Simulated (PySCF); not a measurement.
# ZrO (SMILES [O][Zr]) at 6 levels

Aim: a comparison of 6 runs (B3LYP/def2-TZVP, CAM-B3LYP/def2-TZVP, TPSS/def2-TZVP, wB97M-V/def2-TZVP, wB97X/def2-TZVP, SCS-MP2/def2-TZVP) of ZrO. The job is set up through a Python script.

Program for the calculation: PySCF 2.14.0.

4 further runs of the same task are left out: 4 set aside as unsound or not needed. Runs told in other sessions of the task aren't counted.

**1. The system as given**

ZrO: 2 atoms, total charge 0, spin state singlet. As SMILES, `[O][Zr]`. The O1–Zr2 distance was set to 2.225 Å, away from the relaxed value.

Bond lengths: O1–Zr2 2.225 Å.

**2. A single-point energy at B3LYP/def2-TZVP (core potential) (run 1)**

The input, geometry.xyz:

```xyz
2
OZr
O      0.000000     0.000000    -0.513500
Zr     0.000000     0.000000     1.711600
```

The input, calc.py:

```python
from pyscf import gto, dft

mol = gto.M(
    atom='geometry.xyz',
    basis='def2-tzvp',
    ecp={'Zr': 'def2-svp'},
    verbose=4,
    max_memory=1860,
    spin=0,
)

mf = dft.RKS(mol)
mf.xc = 'b3lyp'
mf.grids.level = 5
mf.conv_tol = 1e-10
mf.kernel()
if not mf.converged:
    mf = mf.newton().run(mf.mo_coeff, mf.mo_occ)

etot = mf.e_tot
print(f'total energy: {etot:.8f} hartree')
```

On the command line:

```sh
$ OMP_NUM_THREADS=1 python calc.py
```

Output:

```text
PySCF version 2.14.0

[INPUT] num. atoms = 2
[INPUT] num. electrons = 20
[INPUT] charge = 0
[INPUT] spin (= nelec alpha-beta = 2S) = 0
[INPUT] symmetry False subgroup None
[INPUT] Mole.unit = angstrom
[INPUT] Symbol           X                Y                Z      unit          X                Y                Z       unit  Magmom
[INPUT]  1 O      0.000000000000   0.000000000000  -0.513500000000 AA    0.000000000000   0.000000000000  -0.970374364964 Bohr   0.0
[INPUT]  2 Zr     0.000000000000   0.000000000000   1.711600000000 AA    0.000000000000   0.000000000000   3.234455234806 Bohr   0.0

nuclear repulsion = 22.8308895098288
number of shells = 25
number of NR pGTOs = 106
number of NR cGTOs = 71
basis = def2-tzvp
ecp = {'Zr': 'def2-svp'}

[... 32 lines left out ...]
WARN: HOMO -0.452286583615869 == LUMO -0.452286582603518
[... 44 lines left out ...]
converged SCF energy = -122.1798553941
total energy: -122.17985539 hartree
```

It took 8.1 s on 1 thread of Arm Neoverse V1, shared host; peak memory 0.33 GiB.

**3. A single-point energy at CAM-B3LYP/def2-TZVP (core potential) (run 2)**

The input, run.py:

```python
from pyscf import gto, dft

mol = gto.M(
    atom='''
O        0.000000       0.000000      -0.513500
Zr       0.000000       0.000000       1.711600
''',
    basis='def2-tzvp',
    ecp={'Zr': 'def2-svp'},
    verbose=4,
    spin=0,
    max_memory=1860,
    charge=0,
)

mf = dft.RKS(mol)
mf.xc = 'cam-b3lyp'
mf.conv_tol = 1e-10
mf.grids.level = 5
mf.kernel()
if not mf.converged:
    mf = mf.newton().run(mf.mo_coeff, mf.mo_occ)

etot = mf.e_tot
print(f'total energy: {etot:.8f} hartree')
```

On the command line:

```sh
$ OMP_NUM_THREADS=1 python run.py
```

Output:

```text
PySCF version 2.14.0

[INPUT] num. atoms = 2
[INPUT] num. electrons = 20
[INPUT] charge = 0
[INPUT] spin (= nelec alpha-beta = 2S) = 0
[INPUT] symmetry False subgroup None
[INPUT] Mole.unit = angstrom
[INPUT] Symbol           X                Y                Z      unit          X                Y                Z       unit  Magmom
[INPUT]  1 O      0.000000000000   0.000000000000  -0.513500000000 AA    0.000000000000   0.000000000000  -0.970374364964 Bohr   0.0
[INPUT]  2 Zr     0.000000000000   0.000000000000   1.711600000000 AA    0.000000000000   0.000000000000   3.234455234806 Bohr   0.0

nuclear repulsion = 22.8308895098288
number of shells = 25
number of NR pGTOs = 106
number of NR cGTOs = 71
basis = def2-tzvp
ecp = {'Zr': 'def2-svp'}

******** <class 'pyscf.dft.rks.RKS'> ********
method = RKS
initial guess = minao
damping factor = 0
level_shift factor = 0
DIIS = <class 'pyscf.scf.diis.CDIIS'>
diis_start_cycle = 1
diis_space = 8
diis_damp = 0
SCF conv_tol = 1e-10
SCF conv_tol_grad = None
SCF max_cycles = 50
direct_scf = True
direct_scf_tol = 1e-13
XC library pyscf.dft.libxc version 7.0.0
    S. Lehtola, C. Steigemann, M. J.T. Oliveira, and M. A.L. Marques.,  SoftwareX 7, 1–5 (2018)
XC functionals = cam-b3lyp
    T. Yanai, D. P. Tew, and N. C. Handy.,  Chem. Phys. Lett. 393, 51 (2004)
radial grids:
    Treutler-Ahlrichs [JCP 102, 346 (1995); DOI:10.1063/1.469408] (M4) radial grids

becke partition: Becke, JCP 88, 2547 (1988); DOI:10.1063/1.454033
pruning grids: <function nwchem_prune>
grids dens level: 5
symmetrized grids: False
atomic radii adjust function: <function treutler_atomic_radii_adjust>
small_rho_cutoff = 0
Set gradient conv threshold to 1e-05
Initial guess from minao.
tot grids = 91384
init E= -116.372511106885
  HOMO = -0.417302184990823  LUMO = -0.407265022036109  gap/eV = 0.27313
cycle= 1 E= -121.811627499482  delta_E= -5.44  |g|= 1.05  |ddm|= 3.68
  HOMO = -0.118846054326579  LUMO = -0.102162538681041  gap/eV = 0.45398
cycle= 2 E= -115.475804709364  delta_E= 6.34  |g|= 3.75  |ddm|= 2.84
  HOMO = -0.202787173339363  LUMO = -0.0208303673229571  gap/eV = 4.95130
cycle= 3 E= -122.004728794518  delta_E= -6.53  |g|= 0.459  |ddm|= 2.55
  HOMO = -0.277287013351945  LUMO = -0.129274711642134  gap/eV = 4.02762
cycle= 4 E= -122.077050217975  delta_E= -0.0723  |g|= 0.11  |ddm|= 0.73
  HOMO = -0.257088621231368  LUMO = -0.0901385453732303  gap/eV = 4.54294
cycle= 5 E= -122.081157539136  delta_E= -0.00411  |g|= 0.0382  |ddm|= 0.266
  HOMO = -0.257469685251952  LUMO = -0.0923867583786828  gap/eV = 4.49214
cycle= 6 E= -122.081617257937  delta_E= -0.00046  |g|= 0.0104  |ddm|= 0.0411
  HOMO = -0.258474648717613  LUMO = -0.0947927772351145  gap/eV = 4.45401
cycle= 7 E= -122.081799023297  delta_E= -0.000182  |g|= 0.00844  |ddm|= 0.047
  HOMO = -0.259848304065841  LUMO = -0.0976894914436541  gap/eV = 4.41257
cycle= 8 E= -122.081897672394  delta_E= -9.86e-05  |g|= 0.00793  |ddm|= 0.0584
  HOMO = -0.259910014518695  LUMO = -0.0981355033640618  gap/eV = 4.40211
cycle= 9 E= -122.081912729683  delta_E= -1.51e-05  |g|= 0.00533  |ddm|= 0.0174
  HOMO = -0.259791562249973  LUMO = -0.0980314542331667  gap/eV = 4.40172
cycle= 10 E= -122.081918600103  delta_E= -5.87e-06  |g|= 0.00176  |ddm|= 0.00458
  HOMO = -0.25979646521564  LUMO = -0.0979871727792393  gap/eV = 4.40306
cycle= 11 E= -122.081919299106  delta_E= -6.99e-07  |g|= 0.000189  |ddm|= 0.00252
  HOMO = -0.259813287922213  LUMO = -0.0980212203426088  gap/eV = 4.40259
cycle= 12 E= -122.081919341085  delta_E= -4.2e-08  |g|= 0.000169  |ddm|= 0.00067
  HOMO = -0.259821282856489  LUMO = -0.0980346758267326  gap/eV = 4.40244
cycle= 13 E= -122.08191935376  delta_E= -1.27e-08  |g|= 1.26e-05  |ddm|= 0.000323
  HOMO = -0.259821078361092  LUMO = -0.0980324726613311  gap/eV = 4.40249
cycle= 14 E= -122.08191935415  delta_E= -3.9e-10  |g|= 5.21e-06  |ddm|= 7.92e-05
  HOMO = -0.259821838732421  LUMO = -0.0980339639905164  gap/eV = 4.40247
cycle= 15 E= -122.081919354175  delta_E= -2.5e-11  |g|= 1.18e-06  |ddm|= 3.27e-05
  HOMO = -0.259821531018293  LUMO = -0.098033530717779  gap/eV = 4.40248
Extra cycle  E= -122.081919354172  delta_E= 2.3e-12  |g|= 3.69e-06  |ddm|= 5.98e-06
converged SCF energy = -122.081919354172
total energy: -122.08191935 hartree
```

Wall time 8.7 s (1 thread of Arm Neoverse V1, shared host); peak memory 0.33 GiB.

**4. The energy at TPSS/def2-TZVP (core potential) (run 3)**

Changes to geometry.xyz since step 2:

```diff
@@ -1,3 +1,3 @@
 2
-OZr
+
 O      0.000000     0.000000    -0.513500
```

The input, job.py:

```python
from pyscf import gto, dft

system = gto.M(
    atom='geometry.xyz',
    basis='def2-tzvp',
    verbose=3,
    ecp={'Zr': 'def2-svp'},
    max_memory=1860,
)

ks = dft.RKS(system, xc='tpss')
ks.grids.level = 5
ks.conv_tol = 1e-10
ks.kernel()
if not ks.converged:
    ks = ks.newton().run(ks.mo_coeff, ks.mo_occ)

etot = ks.e_tot
print('E(%s) = %.9f' % ('TPSS', etot))
```

On the command line:

```sh
$ OMP_NUM_THREADS=1 python job.py
```

Output:

```text
converged SCF energy = -122.172729809881
E(TPSS) = -122.172729810
```

Run time: 12 s. Hardware: 1 thread of Arm Neoverse V1, shared host; peak memory 0.37 GiB.

Runs 4 to 5 aren't shown in full; the table further down has their settings and results.

**5. The energy at SCS-MP2/def2-TZVP (core potential) (run 6)**

The input, input.py:

```python
from pyscf import gto, scf, mp

mol = gto.M(
    atom=[
    ('O', (0.000000, 0.000000, -0.513500)),
    ('Zr', (0.000000, 0.000000, 1.711600)),
],
    max_memory=1860,
    basis='def2-tzvp',
    ecp={'Zr': 'def2-svp'},
    charge=0,
    verbose=3,
)

hf = scf.RHF(mol)
hf.conv_tol = 1e-10
hf.kernel()
if not hf.converged:
    hf = hf.newton().run(hf.mo_coeff, hf.mo_occ)

pt = mp.MP2(hf, frozen=1).run()
e_tot = hf.e_tot + 1.2 * pt.e_corr_os + pt.e_corr_ss / 3
print(f'total energy: {e_tot:.8f} hartree')
```

On the command line:

```sh
$ OMP_NUM_THREADS=1 python input.py
```

Output:

```text
converged SCF energy = -121.238512695959
E(RMP2) = -121.834691547593  E_corr = -0.596178851634118
E(SCS-RMP2) = -121.80277023029  E_corr = -0.56425753433116
total energy: -121.80277023 hartree
```

Run time: 1.4 s. Hardware: 1 thread of Arm Neoverse V1, shared host; peak memory 0.15 GiB.

**6. All runs side by side**

```tsv
run	level	nlc grid	integration grid	energy (Eh)	dipole moment (D) of the reference	HOMO energy (eV)	LUMO energy (eV)	wall time
1	B3LYP/def2-TZVP (core potential)	–	5	-122.179855	5.68	-5.79	-4.21	8.1 s
2	CAM-B3LYP/def2-TZVP (core potential)	–	5	-122.081919	6.30	-7.07	-2.67	8.7 s
3	TPSS/def2-TZVP (core potential)	–	5	-122.172730	5.08	-5.10	-4.92	12 s
4	wB97M-V/def2-TZVP (core potential)	1	5	-122.044852	6.42	-7.92	-1.58	26 s
5	wB97X/def2-TZVP (core potential)	–	5	-122.114801	6.46	-7.96	-1.61	8.1 s
6	SCS-MP2/def2-TZVP (core potential)	–	–	-121.802770	7.92	-7.84	-0.41	1.4 s
```

**7. Outcome**

```
                                         quantity          value
                              run 6: total energy  -121.80277 Eh
      run 6: dipole moment (Hartree–Fock density)         7.92 D
       run 6: HOMO energy (Hartree–Fock orbitals)       -7.84 eV
       run 6: LUMO energy (Hartree–Fock orbitals)       -0.41 eV
     run 6: HOMO–LUMO gap (Hartree–Fock orbitals)        7.43 eV
run 6: correlation energy (1 core orbital frozen)     -564.3 mEh
```

**Reading.** Over runs 1, 2, 3, 4, 5 the dipole moment (its size) runs from 5.08 D (TPSS/def2-TZVP) to 6.46 D (wB97X/def2-TZVP). Over runs 1, 2, 3, 4, 5 the HOMO–LUMO gap runs from 0.18 eV (TPSS/def2-TZVP) to 6.35 eV (wB97X/def2-TZVP). Totals of different functionals can't be ranked against each other. All runs together took 64 s, the longest 26 s.
